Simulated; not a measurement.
# MoW: a trial structure relaxed, part 3 of 3

Aim: relax a trial structure of MoW and see where it ends.

DFT PBE, scalar-relativistic, plane waves, PAW. The steps go on from the part before.

### 6 A further run, with the input changed

input.yaml

```yaml
crystal:
  lattice:
    - [2.7664668766, 0.0, 0.0]
    - [-1.3832334383, 2.3958305939, 0.0]
    - [0.0, 0.0, 10.1085288858]
  atoms:
    - { symbol: Mo, position: [0.6666666667, 0.3333333333, 0.5572043467] }
    - { symbol: Mo, position: [0.3333333333, 0.6666666667, 0.0572043467] }
    - { symbol: W, position: [0.6666666667, 0.3333333333, 0.8186556633] }
    - { symbol: W, position: [0.3333333333, 0.6666666667, 0.3186556633] }
basis:
  ecutwfc: 420
kpoints:
  mp_grid: { grid: [18, 18, 6] }
hamiltonian:
  xc: pbe
scf:
  occupations: { method: gaussian, width: 0.1 }
  convergence: { dr2_threshold: 1.0e-16 }
  max_iter: 80
output:
  forces: true
  eigenvalues: true
  stress: true
```

Started as:

```bash
dft run input.yaml --threads 1 --pin off --max-ram 2560MiB --backend cpu --events-out ev --progress --plain --runs-dir out
```

Log, cut to the lines that bear on the results:

```text
Warning: RAYON_NUM_THREADS=1 ignored (pool sized by the plan → 1); use --threads N
[...]
Pseudopotentials: kind: paw
Pseudopotential: Mo, paw, valence charge 14, recommended cutoff 420 eV (normal), Mo.paw
Pseudopotential: W, paw, valence charge 14, recommended cutoff 420 eV (normal), W.paw
Functional definition: PBE
[...]
Crystal: 4 atoms, lattice volume = 66.999 Å³
[...]
--- Forces (eV/Å), atoms counted from 1 ---
  atom   1  Mo     0.00000000     0.00000000    -0.00002010
  atom   2  Mo     0.00000000     0.00000000    -0.00002010
  atom   3  W      0.00000000     0.00000000     0.00002011
  atom   4  W     -0.00000000    -0.00000000     0.00002011
[...]
--- Stress (GPa, compression-positive) ---
       -0.001443      -0.000000       0.000000
        0.000000      -0.001443      -0.000000
        0.000000      -0.000000       0.003934
  P = ⅓ Tr σ = 0.0003 GPa (0.003 kbar)
--- Band table (eV; the first three rows and the last of 148) ---
[...]
```

Wall time 31 s (1 thread of Arm Neoverse V2, shared host); peak memory 0.48 GiB.

### 7 A look at that input

This run ends as converged. That alone doesn't make the input a sound one.

Look at the input: scf.convergence.dr2_threshold is 1.0e-16. What could go wrong: threshold needlessly tight. No harm here: the energy lies within 1 meV an atom of the sound run's.

The way back: delete scf.convergence.dr2_threshold (the default then holds).

| run | ending | energy change | pressure (GPa) | gap (eV) | force (eV/Å) | cycles | time |
| --- | --- | --- | --- | --- | --- | --- | --- |
| step 5 | converged | 0 | 0.0 | 0.00 | 0.00 | - | 3.6 min |
| altered | converged | 0.0 meV/atom | 0.0 | 0.00 | 0.00 | 12 | 31 s |

Same state: the changed convergence setting leaves the energy within 0.5 meV/atom.

### 8 What came out

This closing draws on all 3 parts. Changes of volume or cell count from the first structure of part 1.

```
                              quantity                                                                        value
symmetry at the end (tolerance 0.05 Å)                                                 space group P6_3mc (No. 186)
                     conventional cell  a = 2.766 Å, b = 2.766 Å, c = 10.109 Å, α = 90.00°, β = 90.00°, γ = 120.00°
                                volume                                                                16.75 Å³/atom
              energy over the elements                                                                +0.82 eV/atom
                       gap on the mesh                                                                 none (metal)
```

The space group P6_3mc (No. 186) is kept, and the volume per atom shrinks by 14.5 % from the first guess. The formation energy is positive, so the separate elements lie lower. No finished test with a distortion of lower symmetry is shown, so the end may be a saddle point. The runs treat W without spin-orbit coupling. Other magnetic orders were not searched.
